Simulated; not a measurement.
# NaB: one candidate of a structure search, part 2 of 2

Aim: relax a trial structure of NaB and see where it ends.

DFT PBE, scalar-relativistic, plane waves, PAW. Earlier steps stand in the parts before.

## (4) Final relaxation

The end of the coarse run is made exact in the group found at a tolerance of 0.06 Å and reduced to its primitive cell.

input.yaml

```yaml
crystal:
  lattice:
    - [2.8211498511, 0.0, 0.0]
    - [-1.4105749255, 2.4431874389, 0.0]
    - [0.0, 0.0, 4.3819013129]
  atoms:
    - { symbol: Na, position: [0.0, 0.0, 0.0] }
    - { symbol: B, position: [0.3333333333, 0.6666666667, 0.5] }
basis:
  ecutwfc: 420
kpoints:
  mp_grid: { grid: [24, 24, 12] }
hamiltonian:
  xc: pbe
scf:
  occupations: { method: gaussian, width: 0.1 }
output:
  forces: true
  stress: true
  eigenvalues: true
  write_density: true
  write_potential: true
  elf: true
  volumetric_format: npy
relax:
  adjacent_minimum: "off"
  f_tol: 0.01
  max_steps: 80
  cell: { stress_tol: 0.05 }
```

Launch:

```
$ dft run input.yaml --threads 1 --pin off --max-ram 2560MiB --backend cpu --events-out ev --progress --plain --runs-dir out
```

Standard output, shortened:

```text
Warning: RAYON_NUM_THREADS=1 ignored (pool sized by the plan → 1); use --threads N
[...]
Pseudopotentials: kind: paw
Pseudopotential: Na, paw, valence charge 9, recommended cutoff 420 eV (normal), Na.paw
Pseudopotential: B, paw, valence charge 3, recommended cutoff 420 eV (normal), B.paw
Functional definition: PBE
[...]
Crystal: 2 atoms, lattice volume = 30.203 Å³
Basis set: ecut = 420 eV, 591 PW (Γ), exchange–correlation on 40×40×60 points (8 copies of the dense FFT grid, shifted against one another)
Bands: 10, of which v1, the nominal top of the filled ones, is band 6 counted from 1 (5 counted from 0)
Symmetry: 12 space group operations
Space group: P-6m2 (ITA 187), of the structure as read, at distance tolerance 3.1e-5 Å
k-points: 427 of 6912 (time reversal used)
[...]
  atom   1  Na     0.00000000     0.00000000     0.00000000
  atom   2  B     -0.00000000    -0.00000000     0.00000000
[...]
--- Stress (GPa, compression-positive) ---
       -0.024659       0.000000       0.000000
        0.000000      -0.024659       0.000000
        0.000000       0.000000       0.011230
  P = ⅓ Tr σ = -0.0127 GPa (-0.127 kbar)
--- Band table (eV; the first three rows and the last of 427) ---
  k-point 0: bands = ["-47.2618", "-19.0975", "-19.0316", "-19.0316", "-3.5498", "3.5255", "6.5368", "11.6861", "11.6861", "19.5483"]
[...]
--- Relaxed structure (4 steps of the walk, 4 accepted, 1 SCFs on fresh bases) ---
  F+E_penalty+E_count = -1638.97563227 eV   max|allowed force component| = 1.272e-17 eV/Å   (the final SCF, on the basis selected at the relaxed cell)
  cell:  # Å, volume = 29.7977 Å³
    - [2.775924800958926, -2.840481507079917e-11, 0.0]
    - [-1.3879624004548639, 2.404021396639894, 0.0]
    - [0.0, 0.0, 4.465156878225076]
  atoms:
    - { symbol: Na, position: [6.162975822039155e-33, -3.7007434155248937e-17, 0.0] }
    - { symbol: B, position: [0.3333333333333333, 0.6666666666666665, 0.5] }
```

Wall time 76 s (1 thread of Arm Neoverse V1, shared host); peak memory 0.46 GiB.

Relaxation path:

| step | energy from step 1 (eV/cell) | largest force component (eV/Å) | pressure (GPa) | volume (Å³) |
| --- | --- | --- | --- | --- |
| 1 | 0.0000 | 0.0000 | 0.25 | 30.20 |
| 2 | -0.0047 | 0.0000 | -0.53 | 30.37 |
| 3 | -0.0058 | 0.0000 | -0.20 | 29.99 |
| 4 | -0.0060 | 0.0000 | -0.01 | 29.80 |
| 5 | -0.0059 | 0.0000 | -0.01 | 29.80 |

Step 1 is the start. Step 5 repeats the geometry before it on a plane-wave basis chosen anew for that cell, so its energy need not be comparable with the rows above.

|  | before | after | change |
| --- | --- | --- | --- |
| a (Å) | 2.821 | 2.776 | -1.6 % |
| b (Å) | 2.821 | 2.776 | -1.6 % |
| c (Å) | 4.382 | 4.465 | +1.9 % |
| volume (Å³/atom) | 15.10 | 14.90 | -1.3 % |
| shortest distance (Å) | 2.730 | 2.748 | +0.7 % |
| space group (0.01 Å) | P-6m2 | P-6m2 | same |

Forces and stress were held to the start's 12 operations: a distortion of lower symmetry was not tested.

Density in a lattice plane of the grid's cell (edges 2.78 and 4.47 Å, at 0.667 of the third edge), which holds B.

Ten even steps from ' ' (0.06 e/Å³) to '@' (0.61 e/Å³):
```
::                ..::==++==
..                  ..::::..
                            
    ............            
  ..::::----::::....        
..::--==++++==--::....      
::--++##%%%%##**==::........
--==##@@@@@@@@##++--::......
--++%%%%####%%%%**==::....::
--**%%##++++##%%**==::....::
--++%%%%####%%%%**==::....::
--==##@@@@@@@@##++--::......
::--++##%%%%##**==::........
..::--==++++==--::....      
  ..::::----::::....        
    ............            
                            
..                  ..::::..
::                ..::==++==
::                ..--**##++
```
Columns run along the first of these edges and rows up along the second, over one cell in 14 and 20 even steps from the bottom left corner. Atoms in the plane (fractional): B at (0.33, 0.50).

ELF in the same plane.

Ten even steps from ' ' (0.01) to '@' (0.92):
```
..      ......      ..::::::
      ::----::..      ....  
  ..::==****++--..          
..--++##%%%%%%**==..        
--**%%@@@@@@@@%%##==::....::
++%%@@@@@@@@@@@@%%**==::::--
**%%@@@@@@@@@@@@%%##++----==
##%%%%##****##%%%%##++----++
##%%**==....--**%%##++==--++
####++::    ..==####**==--++
##%%**==....--**%%##++==--++
##%%%%##****##%%%%##++----++
**%%@@@@@@@@@@@@%%##++----==
++%%@@@@@@@@@@@@%%**==::::--
--**%%@@@@@@@@%%##==::....::
..--++##%%%%%%**==..        
  ..::==****++--..          
      ::----::..      ....  
..      ......      ..::::::
..      ....        ::----::
```
Columns run along the first of these edges and rows up along the second, over one cell in 14 and 20 even steps from the bottom left corner. Atoms in the plane (fractional): B at (0.33, 0.50).

Both are smooth fields of the valence electrons: close to the nuclei they are not physical.

The highest ELF values outside the cores: 0.92 beside B, off the lines to its neighbours, 0.9 Å from B.

## (5) What came out

The summary covers parts 1 to 2. Changes of volume or cell count from the first structure of part 1.

```
                              quantity                                                                       value
symmetry at the end (tolerance 0.05 Å)                                                 space group P-6m2 (No. 187)
                     conventional cell  a = 2.776 Å, b = 2.776 Å, c = 4.465 Å, α = 90.00°, β = 90.00°, γ = 120.00°
                                volume                                                               14.90 Å³/atom
              energy over the elements                                                               +1.68 eV/atom
                       gap on the mesh                                                                none (metal)
```

In words: The space group P-6m2 (No. 187) is kept, and the volume per atom shrinks by 14.3 % from the first guess. The formation energy is positive, so the separate elements lie lower. No finished test with a distortion of lower symmetry is shown, so the end may be a saddle point.
